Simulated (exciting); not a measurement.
# Si (P6/mmm) in exciting: settings compared

Aim: see how the results for Si move with the level of theory and the settings. Levels: PBEsol, LDA. Tasks: single point.

Program: exciting sodium. These are calculated values, not measurements. Logs are shortened: lines on timing, memory, paths and dates and some standing lists are left out, and cuts for length are marked.

## 1. Starting point

It takes space group P6/mmm (No. 191, hexagonal). Conventional cell: a = 2.621 Å, b = 2.621 Å, c = 2.466 Å, α = 90.00°, β = 90.00°, γ = 120.00°. Si (site symmetry 6/mmm) has 8 Si at 2.47 to 2.62 Å as nearest neighbours.

This isn't the form of Si at room conditions, which is diamond.

## 2. Single point, PBEsol

The input, input.xml:

```xml
<input>
  <title>Si</title>
  <structure speciespath="./" tshift="false">
    <crystal scale="1">
      <basevect>4.952108218017 0.000000000000 0.000000000000</basevect>
      <basevect>-2.476054109103 4.288651519077 0.000000000000</basevect>
      <basevect>0.000000000000 0.000000000000 4.660734323368</basevect>
    </crystal>
    <species speciesfile="Si.xml" rmt="2">
      <atom coord="0.000000000000 0.000000000000 0.000000000000"/>
    </species>
  </structure>
  <groundstate do="fromscratch" ngridk="7 7 7" rgkmax="6.5" gmaxvr="14" lmaxapw="10" lmaxmat="10" lmaxvr="8" xctype="GGA_PBE_SOL" stype="Gaussian" swidth="0.00036749" nempty="8" ValenceRelativity="iora*" epsengy="1e-05" epspot="1e-05" maxscl="60" tforce="true" outputlevel="low"/>
  <properties>
    <chargedensityplot>
      <plot3d>
        <box grid="14 14 13">
          <origin coord="0 0 0"/>
          <point coord="1 0 0"/>
          <point coord="0 1 0"/>
          <point coord="0 0 1"/>
        </box>
      </plot3d>
    </chargedensityplot>
    <elfplot>
      <plot3d>
        <box grid="14 14 13">
          <origin coord="0 0 0"/>
          <point coord="1 0 0"/>
          <point coord="0 1 0"/>
          <point coord="0 0 1"/>
        </box>
      </plot3d>
    </elfplot>
    <exccplot>
      <plot3d>
        <box grid="14 14 13">
          <origin coord="0 0 0"/>
          <point coord="1 0 0"/>
          <point coord="0 1 0"/>
          <point coord="0 0 1"/>
        </box>
      </plot3d>
    </exccplot>
  </properties>
</input>
```

Potentials or basis: all-electron LAPW+lo, shipped species files, valence relativity iora*.

Command:

```
> OMP_NUM_THREADS=1 exciting_smp
```

INFO.OUT:

```text
================================================================================
EXCITING SODIUM started
[... 10 lines left out ...]

 Lattice vectors (cartesian) :
      4.9521082180      0.0000000000      0.0000000000
     -2.4760541091      4.2886515191      0.0000000000
      0.0000000000      0.0000000000      4.6607343234

 Reciprocal lattice vectors (cartesian) :
      1.2687899841      0.7325362389     -0.0000000000
      0.0000000000      1.4650724777      0.0000000000
      0.0000000000     -0.0000000000      1.3481105919

 Unit cell volume                           :      98.9840530339
 Brillouin zone volume                      :       2.5059613730

 Species :    1 (Si)
     parameters loaded from                 :    Si.xml
     name                                   :    silicon

     atomic positions (lattice) :
       1 :   0.00000000  0.00000000  0.00000000

 Total number of atoms per unit cell        :       1

 Spin treatment                             :    spin-unpolarised

 Number of Bravais lattice symmetries       :      24
 Number of crystal symmetries               :      24

 k-point grid                               :       7    7    7
 Total number of k-points                   :      32
 k-point set is reduced with crystal symmetries

 R^MT_min * |G+k|_max (rgkmax)              :       6.50000000

 G-vector grid sizes                        :      24    24    24
 Total number of G-vectors                  :    4545

 Total nuclear charge                       :     -14.00000000
 Total electronic charge                    :      14.00000000

 Number of empty states                     :       8
 Total number of valence states             :      11

 Exchange-correlation type                  :      22
     PBEsol, Phys. Rev. Lett. 100, 136406 (2008)
     Generalised gradient approximation (GGA)

 Smearing scheme                            :    Gaussian
 Smearing width                             :       0.00036749

++++++++++++++++++++++++++++++++++++++++++++++++++++++++++++++++++++++++++++++++
+ Ending initialization                                                        +
++++++++++++++++++++++++++++++++++++++++++++++++++++++++++++++++++++++++++++++++

********************************************************************************
* Groundstate module started                                                   *
********************************************************************************
 Output level for this task is set to low

++++++++++++++++++++++++++++++++++++++++++++++++++++++++++++++++++++++++++++++++
[... 5 lines left out ...]
+ SCF iteration number :    1                                                  +
++++++++++++++++++++++++++++++++++++++++++++++++++++++++++++++++++++++++++++++++
 Total energy                               :      -289.20603449
 _______________________________________________________________
 Fermi energy                               :         0.33342145
 DOS at Fermi energy (states/Ha/cell)       :        85.56724946
 Electron charge: Core leakage              :         0.00379917

++++++++++++++++++++++++++++++++++++++++++++++++++++++++++++++++++++++++++++++++
+ SCF iteration number :    2                                                  +
++++++++++++++++++++++++++++++++++++++++++++++++++++++++++++++++++++++++++++++++
 Total energy                               :      -289.30177429
 _______________________________________________________________
 Fermi energy                               :         0.33252489
 DOS at Fermi energy (states/Ha/cell)       :        85.56768335
 Electron charge: Core leakage              :         0.00377355

 RMS change in effective potential (target) :  0.892607E-01  ( 0.100000E-04)
 Absolute change in total energy   (target) :  0.957398E-01  ( 0.100000E-04)
 Charge distance                   (target) :  0.651823E-03  ( 0.100000E-04)
 Abs. change in max-nonIBS-force   (target) :   0.00000      ( 0.500000E-04)

++++++++++++++++++++++++++++++++++++++++++++++++++++++++++++++++++++++++++++++++
+ SCF iteration number :    3                                                  +
++++++++++++++++++++++++++++++++++++++++++++++++++++++++++++++++++++++++++++++++
 Total energy                               :      -289.37200648
 _______________________________________________________________
 Fermi energy                               :         0.33183226
 DOS at Fermi energy (states/Ha/cell)       :        85.56753373
 Electron charge: Core leakage              :         0.00375454

 RMS change in effective potential (target) :  0.658356E-01  ( 0.100000E-04)
 Absolute change in total energy   (target) :  0.702322E-01  ( 0.100000E-04)
 Charge distance                   (target) :  0.480688E-03  ( 0.100000E-04)
 Abs. change in max-nonIBS-force   (target) :   0.00000      ( 0.500000E-04)

++++++++++++++++++++++++++++++++++++++++++++++++++++++++++++++++++++++++++++++++
+ SCF iteration number :    4                                                  +
++++++++++++++++++++++++++++++++++++++++++++++++++++++++++++++++++++++++++++++++
 Total energy                               :      -289.45995796
 _______________________________________________________________
 Fermi energy                               :         0.33047535
 DOS at Fermi energy (states/Ha/cell)       :        85.56813456
 Electron charge: Core leakage              :         0.00372710

 RMS change in effective potential (target) :  0.188323E-02  ( 0.100000E-04)
 Absolute change in total energy   (target) :  0.879515E-01  ( 0.100000E-04)
 Charge distance                   (target) :  0.706722E-03  ( 0.100000E-04)
 Abs. change in max-nonIBS-force   (target) :   0.00000      ( 0.500000E-04)

++++++++++++++++++++++++++++++++++++++++++++++++++++++++++++++++++++++++++++++++
+ SCF iteration number :    5                                                  +
++++++++++++++++++++++++++++++++++++++++++++++++++++++++++++++++++++++++++++++++
 Total energy                               :      -289.52479808
 _______________________________________________________________
 Fermi energy                               :         0.33021896
 DOS at Fermi energy (states/Ha/cell)       :        85.56769798
 Electron charge: Core leakage              :         0.00371239

 RMS change in effective potential (target) :  0.995788E-03  ( 0.100000E-04)
 Absolute change in total energy   (target) :  0.648401E-01  ( 0.100000E-04)
 Charge distance                   (target) :  0.409107E-03  ( 0.100000E-04)
 Abs. change in max-nonIBS-force   (target) :   0.00000      ( 0.500000E-04)

++++++++++++++++++++++++++++++++++++++++++++++++++++++++++++++++++++++++++++++++
+ SCF iteration number :    6                                                  +
++++++++++++++++++++++++++++++++++++++++++++++++++++++++++++++++++++++++++++++++
 Total energy                               :      -289.50507272
 _______________________________________________________________
 Fermi energy                               :         0.33028953
 DOS at Fermi energy (states/Ha/cell)       :        85.56721225
 Electron charge: Core leakage              :         0.00371684

 RMS change in effective potential (target) :  0.381885E-04  ( 0.100000E-04)
 Absolute change in total energy   (target) :  0.197254E-01  ( 0.100000E-04)
 Charge distance                   (target) :  0.964877E-04  ( 0.100000E-04)
 Abs. change in max-nonIBS-force   (target) :   0.00000      ( 0.500000E-04)

++++++++++++++++++++++++++++++++++++++++++++++++++++++++++++++++++++++++++++++++
+ SCF iteration number :    7                                                  +
++++++++++++++++++++++++++++++++++++++++++++++++++++++++++++++++++++++++++++++++
 Total energy                               :      -289.50435787
 _______________________________________________________________
 Fermi energy                               :         0.33029228
 DOS at Fermi energy (states/Ha/cell)       :        85.56726878
 Electron charge: Core leakage              :         0.00371701

 RMS change in effective potential (target) :  0.386888E-05  ( 0.100000E-04)
 Absolute change in total energy   (target) :  0.714849E-03  ( 0.100000E-04)
 Charge distance                   (target) :  0.168034E-04  ( 0.100000E-04)
 Abs. change in max-nonIBS-force   (target) :   0.00000      ( 0.500000E-04)

++++++++++++++++++++++++++++++++++++++++++++++++++++++++++++++++++++++++++++++++
+ SCF iteration number :    8                                                  +
++++++++++++++++++++++++++++++++++++++++++++++++++++++++++++++++++++++++++++++++
 Total energy                               :      -289.50429365
 _______________________________________________________________
 Fermi energy                               :         0.33029340
 DOS at Fermi energy (states/Ha/cell)       :        85.56735599
 Electron charge: Core leakage              :         0.00371702

 RMS change in effective potential (target) :  0.386355E-06  ( 0.100000E-04)
 Absolute change in total energy   (target) :  0.642191E-04  ( 0.100000E-04)
 Charge distance                   (target) :  0.216186E-05  ( 0.100000E-04)
 Abs. change in max-nonIBS-force   (target) :   0.00000      ( 0.500000E-04)

++++++++++++++++++++++++++++++++++++++++++++++++++++++++++++++++++++++++++++++++
+ SCF iteration number :    9                                                  +
++++++++++++++++++++++++++++++++++++++++++++++++++++++++++++++++++++++++++++++++
 Total energy                               :      -289.50430079
 _______________________________________________________________
 Fermi energy                               :         0.33029324
 DOS at Fermi energy (states/Ha/cell)       :        85.56608457
 Electron charge: Core leakage              :         0.00371702

 RMS change in effective potential (target) :  0.290463E-07  ( 0.100000E-04)
 Absolute change in total energy   (target) :  0.714213E-05  ( 0.100000E-04)
 Charge distance                   (target) :  0.185770E-06  ( 0.100000E-04)
 Abs. change in max-nonIBS-force   (target) :   0.00000      ( 0.500000E-04)

++++++++++++++++++++++++++++++++++++++++++++++++++++++++++++++++++++++++++++++++
+ SCF iteration number :   10                                                  +
++++++++++++++++++++++++++++++++++++++++++++++++++++++++++++++++++++++++++++++++
 Total energy                               :      -289.50430012
 _______________________________________________________________
 Fermi energy                               :         0.33029325
 DOS at Fermi energy (states/Ha/cell)       :        85.56731267
 Electron charge: Core leakage              :         0.00371702

 RMS change in effective potential (target) :  0.121316E-07  ( 0.100000E-04)
 Absolute change in total energy   (target) :  0.675891E-06  ( 0.100000E-04)
 Charge distance                   (target) :  0.235295E-07  ( 0.100000E-04)
 Abs. change in max-nonIBS-force   (target) :   0.00000      ( 0.500000E-04)

++++++++++++++++++++++++++++++++++++++++++++++++++++++++++++++++++++++++++++++++
| Convergency criteria checked for the last 2 iterations                       +
| Convergence targets achieved. Performing final SCF iteration                 +
++++++++++++++++++++++++++++++++++++++++++++++++++++++++++++++++++++++++++++++++
 Total energy                               :      -289.50430039
 _______________________________________________________________
 Fermi energy                               :         0.33029325
 DOS at Fermi energy (states/Ha/cell)       :        85.56704424
 Electron charge: Core leakage              :         0.00371702

++++++++++++++++++++++++++++++++++++++++++++++++++++++++++++++++++++++++++++++++
+ Self-consistent loop stopped                                                 +
++++++++++++++++++++++++++++++++++++++++++++++++++++++++++++++++++++++++++++++++
 STATE.OUT is written

--------------------------------------------------------------------------------
- Writing atomic positions and forces                                          -
--------------------------------------------------------------------------------

 Atomic positions (lattice) :
 atom     1  Si  :     0.00000000    0.00000000    0.00000000

 Total atomic forces including IBS (cartesian) :
 atom     1  Si  :     0.00000000    0.00000000    0.00000000

 Atomic force components including IBS (cartesian) :
 atom     1  Si  :     0.00000000    0.00000000    0.00000000   HF force
                 :     0.00000000    0.00000000    0.00000000   core correction
                 :     0.00000000    0.00000000    0.00000000   IBS correction

********************************************************************************
* Groundstate module stopped                                                   *
********************************************************************************

--------------------------------------------------------------------------------
- CAUTION! Warnings have been written in file WARNING.OUT !                    -
--------------------------------------------------------------------------------
================================================================================
| EXCITING SODIUM stopped                                                      =
================================================================================
```

Wall time 6.9 s (1 thread of Arm Neoverse V2, shared host); peak memory 0.09 GiB.

Results:

| Item | Value |
| --- | --- |
| Free energy | -7877.8135 eV |
| Band gap on the k mesh | none (metal or under the smearing width) |

Caveat: the k mesh is coarse (spacing up to 0.40 Å⁻¹), so the values aren't converged.

(Part 1 of 2 ends here.)
